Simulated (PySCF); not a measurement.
# Solver options tried on Cd⁺

The same problem is solved with other solver options, one edit a run.

Method: each script names its method and basis; program: PySCF 2.14.0.

### Step 1. The atom

Cd⁺: 1 atom, charge 1, spin multiplicity 2.

### Step 2. The run that the others are compared with

The input, input.py:

```python
from pyscf import gto, dft

mol = gto.M(
    atom='Cd 0 0 0',
    basis='def2-tzvpp',
    ecp={'Cd': 'def2-tzvpp'},
    charge=1,
    spin=1,
    verbose=4,
)
mf = dft.UKS(mol, xc='camb3lyp')
mf.kernel()
mf.mulliken_pop()
mf.dip_moment()
print('orbital energies (hartree):', [e[max(0, n-3):n+3].round(4) for e, n in zip(mf.mo_energy, mol.nelec)])
```

Launch:

```sh
> python input.py
```

Its log is not repeated here.

Base result: E(SCF) = -167.420504 Eh, 8 cycles, ⟨S²⟩ = 0.750.

### Step 3. Damping 0.2

Edit 1 changes damping: none → 0.2.

Edit input.py of step 2 so:

```diff
@@ -11,2 +11,4 @@
 mf = dft.UKS(mol, xc='camb3lyp')
+mf.damp = 0.2
+mf.diis_start_cycle = 8
 mf.kernel()
```

Launch:

```sh
> python input.py
```

Output:

```text
PySCF version 2.14.0

[INPUT] verbose = 4
[INPUT] num. atoms = 1
[INPUT] num. electrons = 19
[INPUT] charge = 1
[INPUT] spin (= nelec alpha-beta = 2S) = 1
[INPUT] symmetry False subgroup None
[INPUT] Mole.unit = angstrom
[INPUT] Symbol           X                Y                Z      unit          X                Y                Z       unit  Magmom
[INPUT]  1 Cd     0.000000000000   0.000000000000   0.000000000000 AA    0.000000000000   0.000000000000   0.000000000000 Bohr   0.0

nuclear repulsion = 0
number of shells = 16
number of NR pGTOs = 81
number of NR cGTOs = 56
basis = def2-tzvpp
ecp = {'Cd': 'def2-tzvpp'}

******** <class 'pyscf.dft.uks.UKS'> ********
method = UKS
initial guess = minao
damping factor = 0.2
level_shift factor = 0
DIIS = <class 'pyscf.scf.diis.CDIIS'>
diis_start_cycle = 8
diis_space = 8
diis_damp = 0
SCF conv_tol = 1e-09
SCF conv_tol_grad = None
SCF max_cycles = 50
direct_scf = True
direct_scf_tol = 1e-13
number electrons alpha = 10  beta = 9
XC library pyscf.dft.libxc version 7.0.0
    S. Lehtola, C. Steigemann, M. J.T. Oliveira, and M. A.L. Marques.,  SoftwareX 7, 1–5 (2018)
XC functionals = camb3lyp
    T. Yanai, D. P. Tew, and N. C. Handy.,  Chem. Phys. Lett. 393, 51 (2004)
radial grids:
    Treutler-Ahlrichs [JCP 102, 346 (1995); DOI:10.1063/1.469408] (M4) radial grids

becke partition: Becke, JCP 88, 2547 (1988); DOI:10.1063/1.454033
pruning grids: <function nwchem_prune>
grids dens level: 3
symmetrized grids: False
atomic radii adjust function: <function treutler_atomic_radii_adjust>
small_rho_cutoff = 0
Set gradient conv threshold to 3.16228e-05
tot grids = 22392
init E= -155.410149805878
[... the frontier-level lines of each cycle are left out ...]

cycle= 1 E= -166.451770670711  delta_E=  -11  |g|= 2.03  |ddm|= 3.91
cycle= 2 E= -167.143664486978  delta_E= -0.692  |g|= 1.15  |ddm|= 2.01
cycle= 3 E= -167.332577228389  delta_E= -0.189  |g|= 0.632  |ddm|= 0.91
cycle= 4 E= -167.392839632867  delta_E= -0.0603  |g|= 0.36  |ddm|= 0.562
cycle= 5 E= -167.411689484273  delta_E= -0.0188  |g|= 0.202  |ddm|= 0.292
cycle= 6 E= -167.41771182793  delta_E= -0.00602  |g|= 0.114  |ddm|= 0.173
cycle= 7 E= -167.419616688565  delta_E= -0.0019  |g|= 0.0641  |ddm|= 0.0941
cycle= 8 E= -167.419689021665  delta_E= -7.23e-05  |g|= 0.0615  |ddm|= 0.068
cycle= 9 E= -167.419767867699  delta_E= -7.88e-05  |g|= 0.0585  |ddm|= 0.0642
cycle= 10 E= -167.420504332309  delta_E= -0.000736  |g|= 5.99e-05  |ddm|= 0.0315
cycle= 11 E= -167.420504333499  delta_E= -1.19e-09  |g|= 5.65e-06  |ddm|= 0.000128
cycle= 12 E= -167.420504333521  delta_E= -2.2e-11  |g|= 6.17e-07  |ddm|= 2.52e-05
Extra cycle  E= -167.420504333522  delta_E= -3.41e-13  |g|= 3.55e-07  |ddm|= 3.81e-06
converged SCF energy = -167.420504333522  <S^2> = 0.75029445  2S+1 = 2.0002944
 ** Mulliken pop       alpha | beta **
pop of  0 Cd 4s        0.01954 | 0.01749
pop of  0 Cd 5s       -0.23023 | -0.20666
pop of  0 Cd 6s        0.85692 | 0.79719
pop of  0 Cd 7s        0.35609 | 0.38659
pop of  0 Cd 8s        0.83657 | 0.00633
pop of  0 Cd 9s        0.16111 | -0.00094
pop of  0 Cd 4px       0.86878 | 0.87076
pop of  0 Cd 4py       0.86878 | 0.87076
pop of  0 Cd 4pz       0.86878 | 0.87076
pop of  0 Cd 5px       0.12728 | 0.12605
pop of  0 Cd 5py       0.12728 | 0.12605
pop of  0 Cd 5pz       0.12728 | 0.12605
pop of  0 Cd 6px       0.00417 | 0.00338
pop of  0 Cd 6py       0.00417 | 0.00338
pop of  0 Cd 6pz       0.00417 | 0.00338
pop of  0 Cd 7px      -0.00023 | -0.00019
pop of  0 Cd 7py      -0.00023 | -0.00019
pop of  0 Cd 7pz      -0.00023 | -0.00019
pop of  0 Cd 4dxy      0.59149 | 0.59807
pop of  0 Cd 4dyz      0.59149 | 0.59807
pop of  0 Cd 4dz^2     0.59149 | 0.59807
pop of  0 Cd 4dxz      0.59149 | 0.59807
pop of  0 Cd 4dx2-y2    0.59149 | 0.59807
pop of  0 Cd 5dxy      0.32736 | 0.32483
pop of  0 Cd 5dyz      0.32736 | 0.32483
pop of  0 Cd 5dz^2     0.32736 | 0.32483
pop of  0 Cd 5dxz      0.32736 | 0.32483
pop of  0 Cd 5dx2-y2    0.32736 | 0.32483
pop of  0 Cd 6dxy      0.08115 | 0.07710
pop of  0 Cd 6dyz      0.08115 | 0.07710
pop of  0 Cd 6dz^2     0.08115 | 0.07710
pop of  0 Cd 6dxz      0.08115 | 0.07710
pop of  0 Cd 6dx2-y2    0.08115 | 0.07710
pop of  0 Cd 4f-3      0.00000 | 0.00000
pop of  0 Cd 4f-2      0.00000 | 0.00000
pop of  0 Cd 4f-1      0.00000 | 0.00000
pop of  0 Cd 4f+0      0.00000 | 0.00000
pop of  0 Cd 4f+1      0.00000 | 0.00000
pop of  0 Cd 4f+2      0.00000 | 0.00000
pop of  0 Cd 4f+3      0.00000 | 0.00000
pop of  0 Cd 5f-3      0.00000 | 0.00000
pop of  0 Cd 5f-2      0.00000 | 0.00000
pop of  0 Cd 5f-1      0.00000 | 0.00000
pop of  0 Cd 5f+0      0.00000 | 0.00000
pop of  0 Cd 5f+1      0.00000 | 0.00000
pop of  0 Cd 5f+2      0.00000 | 0.00000
pop of  0 Cd 5f+3      0.00000 | 0.00000
pop of  0 Cd 5g-4      0.00000 | 0.00000
pop of  0 Cd 5g-3      0.00000 | 0.00000
pop of  0 Cd 5g-2      0.00000 | 0.00000
pop of  0 Cd 5g-1      0.00000 | 0.00000
pop of  0 Cd 5g+0      0.00000 | 0.00000
pop of  0 Cd 5g+1      0.00000 | 0.00000
pop of  0 Cd 5g+2      0.00000 | 0.00000
pop of  0 Cd 5g+3      0.00000 | 0.00000
pop of  0 Cd 5g+4      0.00000 | 0.00000
In total            10.00000 | 9.00000
 ** Mulliken atomic charges   ( Nelec_alpha | Nelec_beta ) **
charge of  0Cd =      1.00000  (    10.00000      9.00000 )

WARN: System has nonzero charge 1; the dipole moment is origin-dependent.
Location of origin: [0. 0. 0.]

Dipole moment(X, Y, Z, Debye): -0.00000,  0.00000,  0.00000
orbital energies (hartree): [array([-0.8868, -0.8868, -0.5735, -0.2228, -0.2228, -0.2228]), array([-0.8797, -0.8797, -0.8797, -0.3855, -0.2016, -0.2016])]
```

It took 2.9 s on 1 thread, shared host.

Outcome: E(SCF) = -167.420504 Eh (no change), 12 cycles, ⟨S²⟩ = 0.750.

The script also starts DIIS later, which adds to the count of cycles.

### Step 4. Damping 0.8

Edit 2 changes damping: none → 0.8.

Edit input.py of step 2 so:

```diff
@@ -11,2 +11,4 @@
 mf = dft.UKS(mol, xc='camb3lyp')
+mf.damp = 0.8
+mf.diis_start_cycle = 8
 mf.kernel()
```

Launch:

```sh
> python input.py
```

Output:

```text
PySCF version 2.14.0

[INPUT] verbose = 4
[INPUT] num. atoms = 1
[INPUT] num. electrons = 19
[INPUT] charge = 1
[INPUT] spin (= nelec alpha-beta = 2S) = 1
[INPUT] symmetry False subgroup None
[INPUT] Mole.unit = angstrom
[INPUT] Symbol           X                Y                Z      unit          X                Y                Z       unit  Magmom
[INPUT]  1 Cd     0.000000000000   0.000000000000   0.000000000000 AA    0.000000000000   0.000000000000   0.000000000000 Bohr   0.0

nuclear repulsion = 0
number of shells = 16
number of NR pGTOs = 81
number of NR cGTOs = 56
basis = def2-tzvpp
ecp = {'Cd': 'def2-tzvpp'}

******** <class 'pyscf.dft.uks.UKS'> ********
method = UKS
initial guess = minao
damping factor = 0.8
level_shift factor = 0
DIIS = <class 'pyscf.scf.diis.CDIIS'>
diis_start_cycle = 8
diis_space = 8
diis_damp = 0
SCF conv_tol = 1e-09
SCF conv_tol_grad = None
SCF max_cycles = 50
direct_scf = True
direct_scf_tol = 1e-13
number electrons alpha = 10  beta = 9
XC library pyscf.dft.libxc version 7.0.0
    S. Lehtola, C. Steigemann, M. J.T. Oliveira, and M. A.L. Marques.,  SoftwareX 7, 1–5 (2018)
XC functionals = camb3lyp
    T. Yanai, D. P. Tew, and N. C. Handy.,  Chem. Phys. Lett. 393, 51 (2004)
radial grids:
    Treutler-Ahlrichs [JCP 102, 346 (1995); DOI:10.1063/1.469408] (M4) radial grids

becke partition: Becke, JCP 88, 2547 (1988); DOI:10.1063/1.454033
pruning grids: <function nwchem_prune>
grids dens level: 3
symmetrized grids: False
atomic radii adjust function: <function treutler_atomic_radii_adjust>
small_rho_cutoff = 0
Set gradient conv threshold to 3.16228e-05
tot grids = 22392
init E= -155.410149805878
[... the frontier-level lines of each cycle are left out ...]

cycle= 1 E= -166.451770670711  delta_E=  -11  |g|= 2.03  |ddm|= 3.91
cycle= 2 E= -166.953056281775  delta_E= -0.501  |g|= 1.41  |ddm|= 0.558
cycle= 3 E= -167.208499522384  delta_E= -0.255  |g|= 0.938  |ddm|= 0.355
cycle= 4 E= -167.328895465995  delta_E= -0.12  |g|= 0.606  |ddm|= 0.228
cycle= 5 E= -167.382204239744  delta_E= -0.0533  |g|= 0.384  |ddm|= 0.147
cycle= 6 E= -167.404750807146  delta_E= -0.0225  |g|= 0.239  |ddm|= 0.0942
cycle= 7 E= -167.414015006471  delta_E= -0.00926  |g|= 0.148  |ddm|= 0.0607
cycle= 8 E= -167.415292234091  delta_E= -0.00128  |g|= 0.156  |ddm|= 0.199
cycle= 9 E= -167.415855774689  delta_E= -0.000564  |g|= 0.147  |ddm|= 0.162
cycle= 10 E= -167.420504245181  delta_E= -0.00465  |g|= 0.000377  |ddm|= 0.0798
cycle= 11 E= -167.420504329854  delta_E= -8.47e-08  |g|= 7.72e-05  |ddm|= 0.001
cycle= 12 E= -167.420504333502  delta_E= -3.65e-09  |g|= 9.24e-06  |ddm|= 0.000191
cycle= 13 E= -167.420504333522  delta_E= -1.99e-11  |g|= 3.47e-07  |ddm|= 7.49e-06
Extra cycle  E= -167.420504333522  delta_E= -1.14e-13  |g|= 1.14e-07  |ddm|= 2.33e-06
converged SCF energy = -167.420504333522  <S^2> = 0.75029445  2S+1 = 2.0002944
 ** Mulliken pop       alpha | beta **
pop of  0 Cd 4s        0.01954 | 0.01749
pop of  0 Cd 5s       -0.23023 | -0.20666
pop of  0 Cd 6s        0.85692 | 0.79719
pop of  0 Cd 7s        0.35609 | 0.38659
pop of  0 Cd 8s        0.83657 | 0.00633
pop of  0 Cd 9s        0.16111 | -0.00094
pop of  0 Cd 4px       0.86878 | 0.87076
pop of  0 Cd 4py       0.86878 | 0.87076
pop of  0 Cd 4pz       0.86878 | 0.87076
pop of  0 Cd 5px       0.12728 | 0.12605
pop of  0 Cd 5py       0.12728 | 0.12605
pop of  0 Cd 5pz       0.12728 | 0.12605
pop of  0 Cd 6px       0.00417 | 0.00338
pop of  0 Cd 6py       0.00417 | 0.00338
pop of  0 Cd 6pz       0.00417 | 0.00338
pop of  0 Cd 7px      -0.00023 | -0.00019
pop of  0 Cd 7py      -0.00023 | -0.00019
pop of  0 Cd 7pz      -0.00023 | -0.00019
pop of  0 Cd 4dxy      0.59149 | 0.59807
pop of  0 Cd 4dyz      0.59149 | 0.59807
pop of  0 Cd 4dz^2     0.59149 | 0.59807
pop of  0 Cd 4dxz      0.59149 | 0.59807
pop of  0 Cd 4dx2-y2    0.59149 | 0.59807
pop of  0 Cd 5dxy      0.32736 | 0.32483
pop of  0 Cd 5dyz      0.32736 | 0.32483
pop of  0 Cd 5dz^2     0.32736 | 0.32483
pop of  0 Cd 5dxz      0.32736 | 0.32483
pop of  0 Cd 5dx2-y2    0.32736 | 0.32483
pop of  0 Cd 6dxy      0.08115 | 0.07710
pop of  0 Cd 6dyz      0.08115 | 0.07710
pop of  0 Cd 6dz^2     0.08115 | 0.07710
pop of  0 Cd 6dxz      0.08115 | 0.07710
pop of  0 Cd 6dx2-y2    0.08115 | 0.07710
pop of  0 Cd 4f-3      0.00000 | 0.00000
pop of  0 Cd 4f-2     -0.00000 | 0.00000
pop of  0 Cd 4f-1      0.00000 | 0.00000
pop of  0 Cd 4f+0      0.00000 | 0.00000
pop of  0 Cd 4f+1      0.00000 | 0.00000
pop of  0 Cd 4f+2      0.00000 | 0.00000
pop of  0 Cd 4f+3      0.00000 | 0.00000
pop of  0 Cd 5f-3      0.00000 | 0.00000
pop of  0 Cd 5f-2      0.00000 | 0.00000
pop of  0 Cd 5f-1      0.00000 | 0.00000
pop of  0 Cd 5f+0      0.00000 | 0.00000
pop of  0 Cd 5f+1      0.00000 | 0.00000
pop of  0 Cd 5f+2      0.00000 | 0.00000
pop of  0 Cd 5f+3      0.00000 | 0.00000
pop of  0 Cd 5g-4      0.00000 | 0.00000
pop of  0 Cd 5g-3      0.00000 | 0.00000
pop of  0 Cd 5g-2      0.00000 | 0.00000
pop of  0 Cd 5g-1      0.00000 | 0.00000
pop of  0 Cd 5g+0      0.00000 | 0.00000
pop of  0 Cd 5g+1      0.00000 | 0.00000
pop of  0 Cd 5g+2      0.00000 | 0.00000
pop of  0 Cd 5g+3      0.00000 | 0.00000
pop of  0 Cd 5g+4      0.00000 | 0.00000
In total            10.00000 | 9.00000
 ** Mulliken atomic charges   ( Nelec_alpha | Nelec_beta ) **
charge of  0Cd =      1.00000  (    10.00000      9.00000 )

WARN: System has nonzero charge 1; the dipole moment is origin-dependent.
Location of origin: [0. 0. 0.]

Dipole moment(X, Y, Z, Debye):  0.00000,  0.00000, -0.00000
orbital energies (hartree): [array([-0.8868, -0.8868, -0.5735, -0.2228, -0.2228, -0.2228]), array([-0.8797, -0.8797, -0.8797, -0.3855, -0.2016, -0.2016])]
```

Wall time 3 s (1 thread, shared host).

Result: E(SCF) = -167.420504 Eh (no change), 13 cycles, ⟨S²⟩ = 0.750.

The script also starts DIIS later, which adds to the count of cycles.

### Step 5. Point-group symmetry on

Edit 3 changes point-group symmetry: off → on.

Edit input.py of step 2 so:

```diff
@@ -8,2 +8,3 @@
     spin=1,
+    symmetry=True,
     verbose=4,
```

Launch:

```sh
> python input.py
```

Output:

```text
[lines on the frontier levels of each cycle are left out]
PySCF version 2.14.0

[INPUT] verbose = 4
[INPUT] num. atoms = 1
[INPUT] num. electrons = 19
[INPUT] charge = 1
[INPUT] spin (= nelec alpha-beta = 2S) = 1
[INPUT] symmetry True subgroup None
[INPUT] Mole.unit = angstrom
[INPUT] Symbol           X                Y                Z      unit          X                Y                Z       unit  Magmom
[INPUT]  1 Cd     0.000000000000   0.000000000000   0.000000000000 AA    0.000000000000   0.000000000000   0.000000000000 Bohr   0.0

nuclear repulsion = 0
point group symmetry = SO3
symmetry origin: [0. 0. 0.]
symmetry axis x: [1. 0. 0.]
symmetry axis y: [0. 1. 0.]
symmetry axis z: [0. 0. 1.]
num. orbitals of irrep s+0 = 6
num. orbitals of irrep p-1 = 4
num. orbitals of irrep p+0 = 4
num. orbitals of irrep p+1 = 4
num. orbitals of irrep d-2 = 3
num. orbitals of irrep d-1 = 3
num. orbitals of irrep d+0 = 3
num. orbitals of irrep d+1 = 3
num. orbitals of irrep d+2 = 3
num. orbitals of irrep f-3 = 2
num. orbitals of irrep f-2 = 2
num. orbitals of irrep f-1 = 2
num. orbitals of irrep f+0 = 2
num. orbitals of irrep f+1 = 2
num. orbitals of irrep f+2 = 2
num. orbitals of irrep f+3 = 2
num. orbitals of irrep g-4 = 1
num. orbitals of irrep g-3 = 1
num. orbitals of irrep g-2 = 1
num. orbitals of irrep g-1 = 1
num. orbitals of irrep g+0 = 1
num. orbitals of irrep g+1 = 1
num. orbitals of irrep g+2 = 1
num. orbitals of irrep g+3 = 1
num. orbitals of irrep g+4 = 1
number of shells = 16
number of NR pGTOs = 81
number of NR cGTOs = 56
basis = def2-tzvpp
ecp = {'Cd': 'def2-tzvpp'}

******** <class 'pyscf.dft.uks_symm.SymAdaptedUKS'> ********
method = SymAdaptedUKS
initial guess = minao
damping factor = 0
level_shift factor = 0
DIIS = <class 'pyscf.scf.diis.CDIIS'>
diis_start_cycle = 1
diis_space = 8
diis_damp = 0
SCF conv_tol = 1e-09
SCF conv_tol_grad = None
SCF max_cycles = 50
direct_scf = True
direct_scf_tol = 1e-13
number electrons alpha = 10  beta = 9
XC library pyscf.dft.libxc version 7.0.0
    S. Lehtola, C. Steigemann, M. J.T. Oliveira, and M. A.L. Marques.,  SoftwareX 7, 1–5 (2018)
XC functionals = camb3lyp
    T. Yanai, D. P. Tew, and N. C. Handy.,  Chem. Phys. Lett. 393, 51 (2004)
radial grids:
    Treutler-Ahlrichs [JCP 102, 346 (1995); DOI:10.1063/1.469408] (M4) radial grids

becke partition: Becke, JCP 88, 2547 (1988); DOI:10.1063/1.454033
pruning grids: <function nwchem_prune>
grids dens level: 3
symmetrized grids: True
atomic radii adjust function: <function treutler_atomic_radii_adjust>
small_rho_cutoff = 0
Freeze 0 electrons in irreps []
    19 free electrons in irreps s+0 p-1 p+0 p+1 d-2 d-1 d+0 d+1 d+2 f-3 f-2 f-1 f+0 f+1 f+2 f+3 g-4 g-3 g-2 g-1 g+0 g+1 g+2 g+3 g+4
Set gradient conv threshold to 3.16228e-05
tot grids = 22392
init E= -155.410149805878

cycle= 1 E= -166.451770670711  delta_E=  -11  |g|= 2.03  |ddm|= 3.91
cycle= 2 E= -166.189589586899  delta_E= 0.262  |g|= 2.35  |ddm|= 2.48
cycle= 3 E= -167.41957959203  delta_E= -1.23  |g|= 0.0496  |ddm|= 1.13
cycle= 4 E= -167.420487622792  delta_E= -0.000908  |g|= 0.00653  |ddm|= 0.104
cycle= 5 E= -167.420504047284  delta_E= -1.64e-05  |g|= 0.000394  |ddm|= 0.0163
cycle= 6 E= -167.420504332292  delta_E= -2.85e-07  |g|= 6.08e-05  |ddm|= 0.00384
cycle= 7 E= -167.420504333518  delta_E= -1.23e-09  |g|= 2.03e-06  |ddm|= 0.000183
cycle= 8 E= -167.420504333522  delta_E= -3.75e-12  |g|= 2.47e-07  |ddm|= 8.67e-06
Extra cycle  E= -167.420504333522  delta_E= 1.14e-13  |g|= 7.43e-08  |ddm|= 4.73e-07
converged SCF energy = -167.420504333522  <S^2> = 0.75029445  2S+1 = 2.0002944
 ** Mulliken pop       alpha | beta **
pop of  0 Cd 4s        0.01954 | 0.01749
pop of  0 Cd 5s       -0.23023 | -0.20666
pop of  0 Cd 6s        0.85692 | 0.79719
pop of  0 Cd 7s        0.35609 | 0.38659
pop of  0 Cd 8s        0.83657 | 0.00633
pop of  0 Cd 9s        0.16111 | -0.00094
pop of  0 Cd 4px       0.86878 | 0.87076
pop of  0 Cd 4py       0.86878 | 0.87076
pop of  0 Cd 4pz       0.86878 | 0.87076
pop of  0 Cd 5px       0.12728 | 0.12605
pop of  0 Cd 5py       0.12728 | 0.12605
pop of  0 Cd 5pz       0.12728 | 0.12605
pop of  0 Cd 6px       0.00417 | 0.00338
pop of  0 Cd 6py       0.00417 | 0.00338
pop of  0 Cd 6pz       0.00417 | 0.00338
pop of  0 Cd 7px      -0.00023 | -0.00019
pop of  0 Cd 7py      -0.00023 | -0.00019
pop of  0 Cd 7pz      -0.00023 | -0.00019
pop of  0 Cd 4dxy      0.59149 | 0.59807
pop of  0 Cd 4dyz      0.59149 | 0.59807
pop of  0 Cd 4dz^2     0.59149 | 0.59807
pop of  0 Cd 4dxz      0.59149 | 0.59807
pop of  0 Cd 4dx2-y2    0.59149 | 0.59807
pop of  0 Cd 5dxy      0.32736 | 0.32483
pop of  0 Cd 5dyz      0.32736 | 0.32483
pop of  0 Cd 5dz^2     0.32736 | 0.32483
pop of  0 Cd 5dxz      0.32736 | 0.32483
pop of  0 Cd 5dx2-y2    0.32736 | 0.32483
pop of  0 Cd 6dxy      0.08115 | 0.07710
pop of  0 Cd 6dyz      0.08115 | 0.07710
pop of  0 Cd 6dz^2     0.08115 | 0.07710
pop of  0 Cd 6dxz      0.08115 | 0.07710
pop of  0 Cd 6dx2-y2    0.08115 | 0.07710
pop of  0 Cd 4f-3      0.00000 | 0.00000
pop of  0 Cd 4f-2      0.00000 | 0.00000
pop of  0 Cd 4f-1      0.00000 | 0.00000
pop of  0 Cd 4f+0      0.00000 | 0.00000
pop of  0 Cd 4f+1      0.00000 | 0.00000
pop of  0 Cd 4f+2      0.00000 | 0.00000
pop of  0 Cd 4f+3      0.00000 | 0.00000
pop of  0 Cd 5f-3      0.00000 | 0.00000
pop of  0 Cd 5f-2      0.00000 | 0.00000
pop of  0 Cd 5f-1      0.00000 | 0.00000
pop of  0 Cd 5f+0      0.00000 | 0.00000
pop of  0 Cd 5f+1      0.00000 | 0.00000
pop of  0 Cd 5f+2      0.00000 | 0.00000
pop of  0 Cd 5f+3      0.00000 | 0.00000
pop of  0 Cd 5g-4      0.00000 | 0.00000
pop of  0 Cd 5g-3      0.00000 | 0.00000
pop of  0 Cd 5g-2      0.00000 | 0.00000
pop of  0 Cd 5g-1      0.00000 | 0.00000
pop of  0 Cd 5g+0      0.00000 | 0.00000
pop of  0 Cd 5g+1      0.00000 | 0.00000
pop of  0 Cd 5g+2      0.00000 | 0.00000
pop of  0 Cd 5g+3      0.00000 | 0.00000
pop of  0 Cd 5g+4      0.00000 | 0.00000
In total            10.00000 | 9.00000
 ** Mulliken atomic charges   ( Nelec_alpha | Nelec_beta ) **
charge of  0Cd =      1.00000  (    10.00000      9.00000 )

WARN: System has nonzero charge 1; the dipole moment is origin-dependent.
Location of origin: [0. 0. 0.]

Dipole moment(X, Y, Z, Debye):  0.00000,  0.00000,  0.00000
orbital energies (hartree): [array([-0.8868, -0.8868, -0.5735, -0.2228, -0.2228, -0.2228]), array([-0.8797, -0.8797, -0.8797, -0.3855, -0.2016, -0.2016])]
```

It took 2.3 s on 1 thread, shared host.

This run: E(SCF) = -167.420504 Eh (no change), 8 cycles, ⟨S²⟩ = 0.750.

(Continued in part 2 of 2.)
